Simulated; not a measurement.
# C₃H₉AlO: inputs that go wrong

Aim: try 3 inputs for C₃H₉AlO as typed, read how each ends, and find what has to change.

Method: the settings change from run to run; program: unnamed code, Gaussian basis.

### Step 1. The relaxed structure

The geometry comes from an earlier relaxation with PBE0-D4 in a triple-zeta def2 set; it is a stationary point, not always the lowest conformer.

SMILES `CC(C)[O][AlH2]`, 14 atoms, charge 0, spin multiplicity 1.

Atoms are counted from 1 here; the program's logs count them from 0.

Bond lengths: C1–C2 1.517 Å, C1–H6 1.091 Å, C1–H7 1.094 Å, C1–H8 1.093 Å, C2–C3 1.517 Å, C2–O4 1.403 Å, C2–H9 1.099 Å, C3–H10 1.093 Å, C3–H11 1.094 Å, C3–H12 1.093 Å, O4–Al5 1.681 Å, Al5–H13 1.578 Å, Al5–H14 1.585 Å. Angles: C2–C1–H6 110.3°, C2–C1–H7 110.3°, C2–C1–H8 110.9°, H6–C1–H7 108.3°, H6–C1–H8 108.6°, H7–C1–H8 108.3°, C1–C2–C3 111.9°, C1–C2–O4 109.2°, C1–C2–H9 108.1°, C3–C2–O4 112.1°, C3–C2–H9 108.4°, O4–C2–H9 107.0°, C2–C3–H10 111.1°, C2–C3–H11 110.7°, C2–C3–H12 110.7°, H10–C3–H11 108.1°, H10–C3–H12 108.1°, H11–C3–H12 108.1° and more.

Coordinates:

```
C    -1.22967    0.39051    1.16663
C     0.17889    0.14173    0.66167
C     0.40113   -1.31503    0.30232
O     0.43902    0.99871   -0.41877
Al    0.79471    0.99287   -2.06196
H    -1.36757    1.44753    1.39984
H    -1.96112    0.10793    0.40381
H    -1.42997   -0.19438    2.06762
H     0.88215    0.41209    1.46196
H     1.42055   -1.48029   -0.05497
H    -0.29078   -1.62867   -0.48517
H     0.23848   -1.95597    1.17213
H     0.93848    2.41788   -2.72540
H     0.97281   -0.36439   -2.86082
```

### Step 2. Input 1

Input file in.yaml:

```yaml
crystal:
  periodic: [false, false, false]
  atoms:
    - {symbol: C, position_ang: [-1.229671, 0.390508, 1.166634]}
    - {symbol: C, position_ang: [0.178889, 0.141727, 0.661666]}
    - {symbol: C, position_ang: [0.401126, -1.315026, 0.302317]}
    - {symbol: O, position_ang: [0.439021, 0.998713, -0.418766]}
    - {symbol: Al, position_ang: [0.794707, 0.992871, -2.061957]}
    - {symbol: H, position_ang: [-1.367571, 1.447527, 1.399843]}
    - {symbol: H, position_ang: [-1.961122, 0.107928, 0.403810]}
    - {symbol: H, position_ang: [-1.429973, -0.194382, 2.067622]}
    - {symbol: H, position_ang: [0.882149, 0.412086, 1.461964]}
    - {symbol: H, position_ang: [1.420547, -1.480290, -0.054974]}
    - {symbol: H, position_ang: [-0.290776, -1.628673, -0.485174]}
    - {symbol: H, position_ang: [0.238484, -1.955974, 1.172131]}
    - {symbol: H, position_ang: [0.938483, 2.417878, -2.725396]}
    - {symbol: H, position_ang: [0.972805, -0.364391, -2.860822]}
basis:
  gaussian: {orbitals: def2-TZVPPP}
hamiltonian: {xc: {name: HF}}
correlation: {method: ccsd}
```

Started as:

```console
dft run in.yaml --threads 4 --pin off --events-out ev --progress --plain --max-ram 10444MiB
```

Standard output:

```text
Error: <dir> can't be read: No such file or directory (os error 2)
```

Wall time 0.05 s (4 threads of Arm Neoverse V1, shared host).

Diagnosis: Nothing was computed: the input was turned down at the start. Its message: «<dir> can't be read: No such file or directory (os error 2)» The basis set isn't in the library under that name. Fix: choose a basis that the program's library holds for every element.

### Step 3. Input 2

Input file in.yaml:

```yaml
crystal:
  periodic: [false, false, false]
  atoms:
    - {symbol: C, position_ang: [-2.323743, 0.737953, 2.204620]}
    - {symbol: C, position_ang: [0.338052, 0.267826, 1.250369]}
    - {symbol: C, position_ang: [0.758018, -2.485041, 0.571297]}
    - {symbol: O, position_ang: [0.829629, 1.887295, -0.791353]}
    - {symbol: Al, position_ang: [1.501779, 1.876256, -3.896535]}
    - {symbol: H, position_ang: [-2.584335, 2.735432, 2.645321]}
    - {symbol: H, position_ang: [-3.705985, 0.203955, 0.763090]}
    - {symbol: H, position_ang: [-2.702259, -0.367328, 3.907241]}
    - {symbol: H, position_ang: [1.667021, 0.778730, 2.762713]}
    - {symbol: H, position_ang: [2.684447, -2.797344, -0.103886]}
    - {symbol: H, position_ang: [-0.549488, -3.077748, -0.916845]}
    - {symbol: H, position_ang: [0.450669, -3.696257, 2.215008]}
    - {symbol: H, position_ang: [1.773476, 4.569128, -5.150254]}
    - {symbol: H, position_ang: [1.838336, -0.688600, -5.406172]}
basis:
  gaussian: {orbitals: aug-pcseg-2}
hamiltonian: {xc: {name: revPBE0}, dispersion: d4}
output: {forces: true}
```

Launched as before.

Standard output, cut to the lines that bear on the results:

```text
Functional definition: revPBE0
  name "revPBE0"
  cite "Zhang & Yang, Phys. Rev. Lett. 80, 890 (1998) doi:10.1103/PhysRevLett.80.890"
  cite "Adamo & Barone, J. Chem. Phys. 110, 6158 (1999) doi:10.1063/1.478522"
  cite "Perdew, Burke & Ernzerhof, Phys. Rev. Lett. 77, 3865 (1996) doi:10.1103/PhysRevLett.77.3865"
[...]
1698 factors; their error is unknown
[...]
mean field -11851.23366707 eV, -435.5248042100 hartree, gradient 1.7e-5 eV, S^2 0.000000; 7 other end points of the search recorded, 0 dependent functions left out
[...]
reference -11851.23379928 eV, -435.5248090689 hartree; 24, 24 occupied and 417, 417 virtual orbitals, 1698 factors
Total energy: -11851.68879666 eV, -435.5415299139 hartree
Atom 0 at    -2.323743     0.737953     2.204620 Å, force    -1.730961     0.350093     0.543344 eV/Å
[...]
Atom 4 at     1.501779     1.876256    -3.896535 Å, force    -0.051777    -0.059670     0.210900 eV/Å
Atom 5 at    -2.584335     2.735432     2.645321 Å, force     0.413064    -3.056968    -0.676419 eV/Å
Atom 6 at    -3.705985     0.203955     0.763090 Å, force     2.127448     0.812885     2.198756 eV/Å
Atom 7 at    -2.702259    -0.367328     3.907241 Å, force     0.596712     1.666298    -2.579286 eV/Å
Atom 8 at     1.667021     0.778730     2.762713 Å, force    -1.977574    -0.717522    -2.300021 eV/Å
Atom 9 at     2.684447    -2.797344    -0.103886 Å, force    -2.905327     0.482112     1.018028 eV/Å
Atom 10 at    -0.549488    -3.077748    -0.916845 Å, force     1.986385     0.903388     2.259393 eV/Å
Atom 11 at     0.450669    -3.696257     2.215008 Å, force     0.463918     1.828072    -2.483823 eV/Å
Atom 12 at     1.773476     4.569128    -5.150254 Å, force    -0.128116    -1.215785     0.595276 eV/Å
Atom 13 at     1.838336    -0.688600    -5.406172 Å, force    -0.148855     1.130227     0.668989 eV/Å
Dipole moment:     0.096011     0.034920    -0.523852 e Å
```

Run time: 52 s. Hardware: 4 threads of Arm Neoverse V1, shared host; peak memory 2.2 GiB.

**Diagnosis.** The run converged, but a converged run isn't a right one. The coordinates are in bohr but typed as ångström. The shortest distance is 2.06 Å (C1–H6), against 1.09 Å in the relaxed molecule. Its energy is no property of the relaxed molecule. Cure: take the coordinates from the file in ångström.

### Step 4. Input 3

Input file in.yaml:

```yaml
crystal:
  periodic: [false, false, false]
  atoms:
    - {symbol: C, position_ang: [-1.229671, 0.390508, 1.166634]}
    - {symbol: C, position_ang: [0.178889, 0.141727, 0.661666]}
    - {symbol: C, position_ang: [0.489021, 1.298713, -0.418766]}
    - {symbol: O, position_ang: [0.439021, 0.998713, -0.418766]}
    - {symbol: Al, position_ang: [0.794707, 0.992871, -2.061957]}
    - {symbol: H, position_ang: [-1.367571, 1.447527, 1.399843]}
    - {symbol: H, position_ang: [-1.961122, 0.107928, 0.403810]}
    - {symbol: H, position_ang: [-1.429973, -0.194382, 2.067622]}
    - {symbol: H, position_ang: [0.882149, 0.412086, 1.461964]}
    - {symbol: H, position_ang: [1.420547, -1.480290, -0.054974]}
    - {symbol: H, position_ang: [-0.290776, -1.628673, -0.485174]}
    - {symbol: H, position_ang: [0.238484, -1.955974, 1.172131]}
    - {symbol: H, position_ang: [0.938483, 2.417878, -2.725396]}
    - {symbol: H, position_ang: [0.972805, -0.364391, -2.860822]}
basis:
  gaussian: {orbitals: "6-31G*"}
total_charge: 1
magnetization: {spin_polarized: true, initial_magnetization: 1}
hamiltonian: {xc: {name: r2SCAN50}}
output: {forces: true}
```

Launched as before.

Standard output, cut to the lines that bear on the results:

```text
Functional definition: r2SCAN50
  name "r2SCAN50"
  cite "Bursch, Neugebauer, Ehlert & Grimme, J. Chem. Phys. 156, 134105 (2022) doi:10.1063/5.0086040"
  cite "Furness, Kaplan, Ning, Perdew & Sun, J. Phys. Chem. Lett. 11, 8208 (2020) doi:10.1021/acs.jpclett.0c02405"
  cite "Furness, Kaplan, Ning, Perdew & Sun, J. Phys. Chem. Lett. 11, 9248 (2020) doi:10.1021/acs.jpclett.0c03077"
  parent r2scan
[...]
1012 factors; integrals over basis functions are off by at most 8.4e-4 eV
[...]
mean field -11315.49342126 eV, -415.8367133144 hartree, gradient 8.3e-6 eV, S^2 2.383184; 18 other end points of the search recorded, 0 dependent functions left out
[...]
reference -11315.49343137 eV, -415.8367136860 hartree; 24, 23 occupied and 73, 74 virtual orbitals, 1012 factors
Total energy: -11315.49343137 eV, -415.8367136860 hartree
[...]
Atom 4 at     0.794707     0.992871    -2.061957 Å, force     3.032256    -1.713167   -19.931538 eV/Å
Atom 5 at    -1.367571     1.447527     1.399843 Å, force    -0.374162     0.063171     0.324523 eV/Å
Atom 6 at    -1.961122     0.107928     0.403810 Å, force    -0.006886     0.004846     0.368613 eV/Å
Atom 7 at    -1.429973    -0.194382     2.067622 Å, force     0.149245     0.266481    -0.224077 eV/Å
Atom 8 at     0.882149     0.412086     1.461964 Å, force     0.287013     0.087069    -0.809651 eV/Å
Atom 9 at     1.420547    -1.480290    -0.054974 Å, force     0.591464    -0.199238     0.515852 eV/Å
Atom 10 at    -0.290776    -1.628673    -0.485174 Å, force    -0.674759    -0.438144     0.345309 eV/Å
Atom 11 at     0.238484    -1.955974     1.172131 Å, force     0.335940     0.664422    -1.365760 eV/Å
Atom 12 at     0.938483     2.417878    -2.725396 Å, force     0.133367     0.066066     0.979112 eV/Å
Atom 13 at     0.972805    -0.364391    -2.860822 Å, force     0.130165    -0.327635     1.147393 eV/Å
Dipole moment:     0.149807     0.594974     0.135180 e Å
```

Wall time 46 s (4 threads of Arm Neoverse V1, shared host).

**Diagnosis.** The run converged, but a converged run isn't a right one. One atom was put on top of another. The shortest distance is 0.30 Å (C3–O4), against 1.09 Å in the relaxed molecule. It also asks for charge 1 and multiplicity 2, another species or state than the molecule above. Its energy is no property of the relaxed molecule. To mend it, restore the atom's position, and set charge and spin to those of the species named.

### Step 5. How the tries ended

| input | level | ended | cause | time |
| --- | --- | --- | --- | --- |
| 1 | CCSD/def2-TZVPPP | refused | the basis set isn't in the library under that name | 0.05 s |
| 2 | revPBE0/aug-pcseg-2 | converged | the coordinates are in bohr but typed as ångström | 52 s |
| 3 | r2SCAN50/6-31G* | converged | one atom was put on top of another | 46 s |

**Reading.** 1 refused, 2 converged. A refusal costs next to no computing time. The dangerous case is the input that converges on a wrong geometry, charge, spin, basis or grid: often only a look at the input shows it.
